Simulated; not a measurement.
# C2H7BFGa: one molecule under many settings

How do the results and run time of C2H7BFGa respond when the settings are drawn wide?

Computed with an electronic-structure code, Gaussian basis. Level: the settings change from run to run.

### 1 The relaxed structure

An earlier PBE0-D4 in a triple-zeta def2 set relaxation fixed the geometry.

SMILES `FBC[CH2][GaH2]`, 12 atoms, charge 0, spin multiplicity 1.

Atoms are counted from 1 here; the program's logs count them from 0.

Bond lengths: F1–B2 1.318 Å, B2–C3 1.549 Å, B2–H6 1.224 Å, C3–C4 1.536 Å, C3–H7 1.104 Å, C3–H8 1.095 Å, C4–Ga5 1.989 Å, C4–H9 1.094 Å, C4–H10 1.093 Å, Ga5–H11 1.572 Å, Ga5–H12 1.576 Å. Angles: F1–B2–C3 124.8°, F1–B2–H6 115.1°, C3–B2–H6 120.0°, B2–C3–C4 110.6°, B2–C3–H7 103.8°, B2–C3–H8 113.3°, C4–C3–H7 109.0°, C4–C3–H8 114.0°, H7–C3–H8 105.5°, C3–C4–Ga5 108.3°, C3–C4–H9 111.2°, C3–C4–H10 110.5°, Ga5–C4–H9 110.5°, Ga5–C4–H10 109.5°, H9–C4–H10 106.9°, C4–Ga5–H11 122.6°, C4–Ga5–H12 117.7°, H11–Ga5–H12 119.7°.

### 2 B97/aug-pcseg-2

Set apart from the defaults: charge +1, multiplicity 2, finite nuclei.

Contents of in.yaml:

```yaml
crystal:
  periodic: [false, false, false]
  atoms:
    - {symbol: F, position_ang: [-1.242125, 1.044708, 2.325837]}
    - {symbol: B, position_ang: [-0.834607, 0.507532, 1.193586]}
    - {symbol: C, position_ang: [0.510308, -0.236629, 1.001490]}
    - {symbol: C, position_ang: [1.041096, -0.033872, -0.425973]}
    - {symbol: Ga, position_ang: [-0.487559, -0.187012, -1.689131]}
    - {symbol: H, position_ang: [-1.614803, 0.615522, 0.256357]}
    - {symbol: H, position_ang: [0.244819, -1.299086, 1.138695]}
    - {symbol: H, position_ang: [1.243406, -0.013971, 1.784405]}
    - {symbol: H, position_ang: [1.813304, -0.769350, -0.668834]}
    - {symbol: H, position_ang: [1.499908, 0.952678, -0.526305]}
    - {symbol: H, position_ang: [-0.852634, 0.944431, -2.717998]}
    - {symbol: H, position_ang: [-1.321113, -1.524931, -1.672130]}
basis:
  gaussian: {orbitals: aug-pcseg-2, nuclear_model: gaussian}
total_charge: 1
magnetization: {spin_polarized: true, initial_magnetization: 1}
hamiltonian: {xc: {name: B97}}
output: {forces: true}
```

Run with:

```
$ dft run in.yaml --threads 4 --pin off --events-out ev --progress --plain --max-ram 10444MiB
```

The program printed, cut to the lines that bear on the results:

```text
Functional definition: B97
  name "B97"
  cite "Becke, J. Chem. Phys. 107, 8554 (1997) doi:10.1063/1.475007"
[...]
      + integral(e_c_pw_opposite_spin*poly(b97_u_opposite, cos0, cos1, cos2))
1695 factors; their error is unknown
[...]
mean field -57949.59375502 eV, -2129.6082908515 hartree, gradient 4.5e-5 eV, S^2 0.754115; 5 other end points of the search recorded, 0 dependent functions left out
[...]
reference -57949.59379297 eV, -2129.6082922463 hartree; 32, 31 occupied and 372, 373 virtual orbitals, 1695 factors
Total energy: -57949.59379297 eV, -2129.6082922463 hartree
Atom 0 at    -1.242125     1.044708     2.325837 Å, force     0.332074    -0.413269    -0.690356 eV/Å
Atom 1 at    -0.834607     0.507532     1.193586 Å, force    -1.233045     1.025577     1.209196 eV/Å
Atom 2 at     0.510308    -0.236629     1.001490 Å, force    -0.427645    -0.945117    -1.594220 eV/Å
Atom 3 at     1.041096    -0.033872    -0.425973 Å, force     2.953181     0.243829     3.349506 eV/Å
Atom 4 at    -0.487559    -0.187012    -1.689131 Å, force    -2.179569    -0.269333    -1.615685 eV/Å
Atom 5 at    -1.614803     0.615522     0.256357 Å, force     0.100059    -0.103790    -0.088420 eV/Å
Atom 6 at     0.244819    -1.299086     1.138695 Å, force     0.100892    -0.005538     0.013726 eV/Å
Atom 7 at     1.243406    -0.013971     1.784405 Å, force     0.314800     0.492761    -0.059664 eV/Å
Atom 8 at     1.813304    -0.769350    -0.668834 Å, force    -0.475134    -0.470639    -0.755705 eV/Å
Atom 9 at     1.499908     0.952678    -0.526305 Å, force    -0.460136     0.269457    -0.521404 eV/Å
Atom 10 at    -0.852634     0.944431    -2.717998 Å, force     0.537560     0.356893     0.281767 eV/Å
Atom 11 at    -1.321113    -1.524931    -1.672130 Å, force     0.436964    -0.180832     0.471260 eV/Å
Dipole moment:     0.590083    -0.219462    -0.186841 e Å
```

It took 23 s on 4 threads of AMD EPYC 9R45, shared host; peak memory 2.3 GiB.

Largest force 4.472 eV/Å, ⟨S²⟩ 0.754.

### 3 PBE-QIDH/def2-mTZVP

Set apart from the defaults: high accuracy.

Changes to in.yaml since step 2:

```diff
@@ -16,6 +16,5 @@
 basis:
-  gaussian: {orbitals: aug-pcseg-2, nuclear_model: gaussian}
-total_charge: 1
-magnetization: {spin_polarized: true, initial_magnetization: 1}
-hamiltonian: {xc: {name: B97}}
+  gaussian: {orbitals: def2-mTZVP}
+hamiltonian: {xc: {name: PBE-QIDH}}
+accuracy: high
 output: {forces: true}
```

Launched as before.

The program printed, cut to the lines that bear on the results:

```text
Functional definition: PBE-QIDH
  name "PBE-QIDH"
  cite "Brémond, Sancho-García, Pérez-Jiménez & Adamo, J. Chem. Phys. 141, 031101 (2014) doi:10.1063/1.4890314"
  cite "Perdew, Burke & Ernzerhof, Phys. Rev. Lett. 77, 3865 (1996) doi:10.1103/PhysRevLett.77.3865"
[...]
2805 factors; integrals over basis functions are off by at most 1.6e-8 eV
[...]
mean field -57929.40434398 eV, -2128.8663436806 hartree, gradient 5.7e-8 eV, S^2 0.000000; 0 other end points of the search recorded, 0 dependent functions left out
13 core orbitals not correlated: weight in the atoms' cores, before any rotation towards them, 1.000 or more for the frozen orbitals, at most 0.000 for the correlated occupied ones
reference -57929.40434536 eV, -2128.8663437313 hartree; 19, 19 occupied and 101, 101 virtual orbitals, 2805 factors
second order -22.60106519 eV of doubles, -0.00000000 eV of singles
[...]
Atom 2 at     0.510308    -0.236629     1.001490 Å, force    -0.003412    -0.116117     0.065488 eV/Å
Atom 3 at     1.041096    -0.033872    -0.425973 Å, force    -0.036712     0.036805    -0.062523 eV/Å
Atom 4 at    -0.487559    -0.187012    -1.689131 Å, force     0.065474    -0.035884     0.004378 eV/Å
Atom 5 at    -1.614803     0.615522     0.256357 Å, force     0.156717    -0.024481     0.194325 eV/Å
Atom 6 at     0.244819    -1.299086     1.138695 Å, force     0.087579     0.128653    -0.039319 eV/Å
Atom 7 at     1.243406    -0.013971     1.784405 Å, force    -0.100992    -0.025240    -0.138462 eV/Å
Atom 8 at     1.813304    -0.769350    -0.668834 Å, force    -0.085183     0.107182     0.075477 eV/Å
Atom 9 at     1.499908     0.952678    -0.526305 Å, force    -0.027845    -0.138256     0.044425 eV/Å
Atom 10 at    -0.852634     0.944431    -2.717998 Å, force     0.006971    -0.032806     0.034152 eV/Å
Atom 11 at    -1.321113    -1.524931    -1.672130 Å, force     0.021219     0.044395    -0.002160 eV/Å
Dipole moment:     0.255914    -0.094856     0.028472 e Å
```

It took 7.5 s on 4 threads of AMD EPYC 9R45, shared host; peak memory 0.71 GiB.

Largest force 0.251 eV/Å, dipole 1.32 D.

### 4 revPBE/def2-SVPD

Changes to in.yaml since step 3:

```diff
@@ -16,5 +16,4 @@
 basis:
-  gaussian: {orbitals: def2-mTZVP}
-hamiltonian: {xc: {name: PBE-QIDH}}
-accuracy: high
+  gaussian: {orbitals: def2-SVPD}
+hamiltonian: {xc: {name: revPBE}}
 output: {forces: true}
```

Same command.

The program printed, cut to the lines that bear on the results:

```text
Functional definition: revPBE
  name "revPBE"
  cite "Zhang & Yang, Phys. Rev. Lett. 80, 890 (1998) doi:10.1103/PhysRevLett.80.890"
  cite "Perdew, Burke & Ernzerhof, Phys. Rev. Lett. 77, 3865 (1996) doi:10.1103/PhysRevLett.77.3865"
[...]
1545 factors; their error is unknown
[...]
mean field -57943.87935034 eV, -2129.3982903529 hartree, gradient 3.3e-5 eV, S^2 0.000000; 0 other end points of the search recorded, 0 dependent functions left out
[...]
reference -57943.87942432 eV, -2129.3982930715 hartree; 32, 32 occupied and 145, 145 virtual orbitals, 1545 factors
Total energy: -57943.87942432 eV, -2129.3982930715 hartree
Atom 0 at    -1.242125     1.044708     2.325837 Å, force    -0.343338     0.455928     0.938476 eV/Å
Atom 1 at    -0.834607     0.507532     1.193586 Å, force     0.154827    -0.279049    -0.544341 eV/Å
Atom 2 at     0.510308    -0.236629     1.001490 Å, force    -0.010157     0.118364    -0.025006 eV/Å
Atom 3 at     1.041096    -0.033872    -0.425973 Å, force    -0.151702    -0.056447    -0.074676 eV/Å
Atom 4 at    -0.487559    -0.187012    -1.689131 Å, force    -0.137684    -0.000224    -0.188877 eV/Å
Atom 5 at    -1.614803     0.615522     0.256357 Å, force    -0.231061     0.033693    -0.252700 eV/Å
Atom 6 at     0.244819    -1.299086     1.138695 Å, force    -0.105560    -0.452721     0.090535 eV/Å
Atom 7 at     1.243406    -0.013971     1.784405 Å, force     0.346478     0.083238     0.381098 eV/Å
Atom 8 at     1.813304    -0.769350    -0.668834 Å, force     0.381450    -0.345662    -0.125303 eV/Å
Atom 9 at     1.499908     0.952678    -0.526305 Å, force     0.240779     0.471988    -0.052811 eV/Å
Atom 10 at    -0.852634     0.944431    -2.717998 Å, force    -0.045133     0.130581    -0.134422 eV/Å
Atom 11 at    -1.321113    -1.524931    -1.672130 Å, force    -0.098899    -0.159689    -0.011974 eV/Å
Dipole moment:     0.261816    -0.082823     0.082836 e Å
```

Wall time 1 s (4 threads of AMD EPYC 9R45, shared host).

Largest force 1.098 eV/Å, dipole 1.38 D.

### 5 wB97X/STO-3G

Options: atoms shaken by 0.03 Å.

Contents of in.yaml:

```yaml
crystal:
  periodic: [false, false, false]
  atoms:
    - {symbol: F, position_ang: [-1.208359, 0.975319, 2.397025]}
    - {symbol: B, position_ang: [-0.822234, 0.513642, 1.144592]}
    - {symbol: C, position_ang: [0.507494, -0.271480, 0.983211]}
    - {symbol: C, position_ang: [1.046745, -0.118978, -0.406468]}
    - {symbol: Ga, position_ang: [-0.464797, -0.189804, -1.646317]}
    - {symbol: H, position_ang: [-1.670487, 0.668289, 0.246986]}
    - {symbol: H, position_ang: [0.247562, -1.256405, 1.114504]}
    - {symbol: H, position_ang: [1.269535, 0.025686, 1.835446]}
    - {symbol: H, position_ang: [1.831519, -0.756248, -0.671697]}
    - {symbol: H, position_ang: [1.477979, 0.973786, -0.486813]}
    - {symbol: H, position_ang: [-0.874982, 0.979902, -2.691780]}
    - {symbol: H, position_ang: [-1.301462, -1.484357, -1.662610]}
basis:
  gaussian: {orbitals: STO-3G}
hamiltonian: {xc: {name: wB97X}}
output: {forces: true}
```

The command is unchanged.

The program printed, cut to the lines that bear on the results:

```text
Functional definition: wB97X
  name "wB97X"
  cite "Chai & Head-Gordon, J. Chem. Phys. 128, 084106 (2008) doi:10.1063/1.2834918"
  cite "Becke, J. Chem. Phys. 107, 8554 (1997) doi:10.1063/1.475007"
[...]
  # The coefficients of nought are those of the uniform gas.
[...]
      + exact_x_lr(omega)
[...]
      + integral(e_c_pw_opposite_spin*poly(b97_u_opposite, 1, cos1, cos2, cos3, cos4))
562 factors; integrals over basis functions are off by at most 7.8e-5 eV
190 factors; integrals over basis functions are off by at most 1.3e-6 eV
[...]
mean field -57271.10625776 eV, -2104.6743352226 hartree, gradient 5.8e-7 eV, S^2 0.000000; 6 other end points of the search recorded, 0 dependent functions left out
[...]
reference -57271.10623665 eV, -2104.6743344469 hartree; 32, 32 occupied and 13, 13 virtual orbitals, 562 factors
Total energy: -57271.10623665 eV, -2104.6743344469 hartree
[...]
Atom 2 at     0.507494    -0.271480     0.983211 Å, force     2.240531     3.330121     2.632402 eV/Å
Atom 3 at     1.046745    -0.118978    -0.406468 Å, force    -1.912953     5.247612    -2.907469 eV/Å
Atom 4 at    -0.464797    -0.189804    -1.646317 Å, force    -0.439662    -0.299555    -1.495355 eV/Å
Atom 5 at    -1.670487     0.668289     0.246986 Å, force     1.128308    -0.194052     0.511137 eV/Å
Atom 6 at     0.247562    -1.256405     1.114504 Å, force    -0.725628    -3.689394     0.853767 eV/Å
Atom 7 at     1.269535     0.025686     1.835446 Å, force    -1.662021    -0.843708    -2.028153 eV/Å
Atom 8 at     1.831519    -0.756248    -0.671697 Å, force     1.706212    -1.646497    -0.296416 eV/Å
Atom 9 at     1.477979     0.973786    -0.486813 Å, force    -0.665586    -2.556013     0.132969 eV/Å
Atom 10 at    -0.874982     0.979902    -2.691780 Å, force     0.731843    -2.236947     2.238006 eV/Å
Atom 11 at    -1.301462    -1.484357    -1.662610 Å, force     1.284223     2.271122     0.164098 eV/Å
Dipole moment:     0.022562     0.053636     0.243596 e Å
```

Run time: 2.5 s. Hardware: 4 threads of AMD EPYC 9R45, shared host.

Largest force 6.297 eV/Å, dipole 1.20 D.

### 6 LC-wPBE/def2-TZVPD

Options: charge -1, multiplicity 2, the search for lower states set to full.

Contents of in.yaml:

```yaml
crystal:
  periodic: [false, false, false]
  atoms:
    - {symbol: F, position_ang: [-1.242125, 1.044708, 2.325837]}
    - {symbol: B, position_ang: [-0.834607, 0.507532, 1.193586]}
    - {symbol: C, position_ang: [0.510308, -0.236629, 1.001490]}
    - {symbol: C, position_ang: [1.041096, -0.033872, -0.425973]}
    - {symbol: Ga, position_ang: [-0.487559, -0.187012, -1.689131]}
    - {symbol: H, position_ang: [-1.614803, 0.615522, 0.256357]}
    - {symbol: H, position_ang: [0.244819, -1.299086, 1.138695]}
    - {symbol: H, position_ang: [1.243406, -0.013971, 1.784405]}
    - {symbol: H, position_ang: [1.813304, -0.769350, -0.668834]}
    - {symbol: H, position_ang: [1.499908, 0.952678, -0.526305]}
    - {symbol: H, position_ang: [-0.852634, 0.944431, -2.717998]}
    - {symbol: H, position_ang: [-1.321113, -1.524931, -1.672130]}
basis:
  gaussian: {orbitals: def2-TZVPD}
total_charge: -1
magnetization: {spin_polarized: true, initial_magnetization: 1}
hamiltonian: {xc: {name: LC-wPBE}}
scf: {lower_state_search: full}
output: {forces: true}
```

The command is unchanged.

The program printed, cut to the lines that bear on the results:

```text
Functional definition: LC-wPBE
  name "LC-wPBE"
  cite "Vydrov & Scuseria, J. Chem. Phys. 125, 234109 (2006) doi:10.1063/1.2409292"
  cite "Heyd & Scuseria, J. Chem. Phys. 120, 7274 (2004) doi:10.1063/1.1668634"
  cite "Ernzerhof & Perdew, J. Chem. Phys. 109, 3313 (1998) doi:10.1063/1.476928"
  cite "Perdew, Burke & Ernzerhof, Phys. Rev. Lett. 77, 3865 (1996) doi:10.1103/PhysRevLett.77.3865"
  parent pbe
[...]
1443 factors; their error is unknown
688 factors; integrals over basis functions are off by at most 3.6e-5 eV
[...]
mean field -57951.90123976 eV, -2129.6930893515 hartree, gradient 3.5e-5 eV, S^2 0.755236; 8 other end points of the search recorded, 0 dependent functions left out
[...]
reference -57951.90123978 eV, -2129.6930893524 hartree; 33, 32 occupied and 235, 236 virtual orbitals, 1443 factors
Total energy: -57951.90123978 eV, -2129.6930893524 hartree
[...]
Atom 2 at     0.510308    -0.236629     1.001490 Å, force     0.131369     0.038144     0.246732 eV/Å
Atom 3 at     1.041096    -0.033872    -0.425973 Å, force    -0.184446    -0.056160     0.266828 eV/Å
Atom 4 at    -0.487559    -0.187012    -1.689131 Å, force     0.542368    -0.592951    -1.611408 eV/Å
Atom 5 at    -1.614803     0.615522     0.256357 Å, force     0.201203     0.057089     0.536255 eV/Å
Atom 6 at     0.244819    -1.299086     1.138695 Å, force     0.005967     0.066007    -0.080362 eV/Å
Atom 7 at     1.243406    -0.013971     1.784405 Å, force     0.002795    -0.001694     0.130216 eV/Å
Atom 8 at     1.813304    -0.769350    -0.668834 Å, force    -0.125931     0.112061     0.050380 eV/Å
Atom 9 at     1.499908     0.952678    -0.526305 Å, force    -0.000434     0.038885     0.017768 eV/Å
Atom 10 at    -0.852634     0.944431    -2.717998 Å, force    -0.155915     0.138307     0.245006 eV/Å
Atom 11 at    -1.321113    -1.524931    -1.672130 Å, force    -0.144912     0.086983     0.237674 eV/Å
Dipole moment:     0.022289     0.370424     1.613982 e Å
```

Run time: 20 s. Hardware: 4 threads of AMD EPYC 9R45, shared host; peak memory 1.6 GiB.

Largest force 1.801 eV/Å, ⟨S²⟩ 0.755.

(Continued in part 2 of 2.)
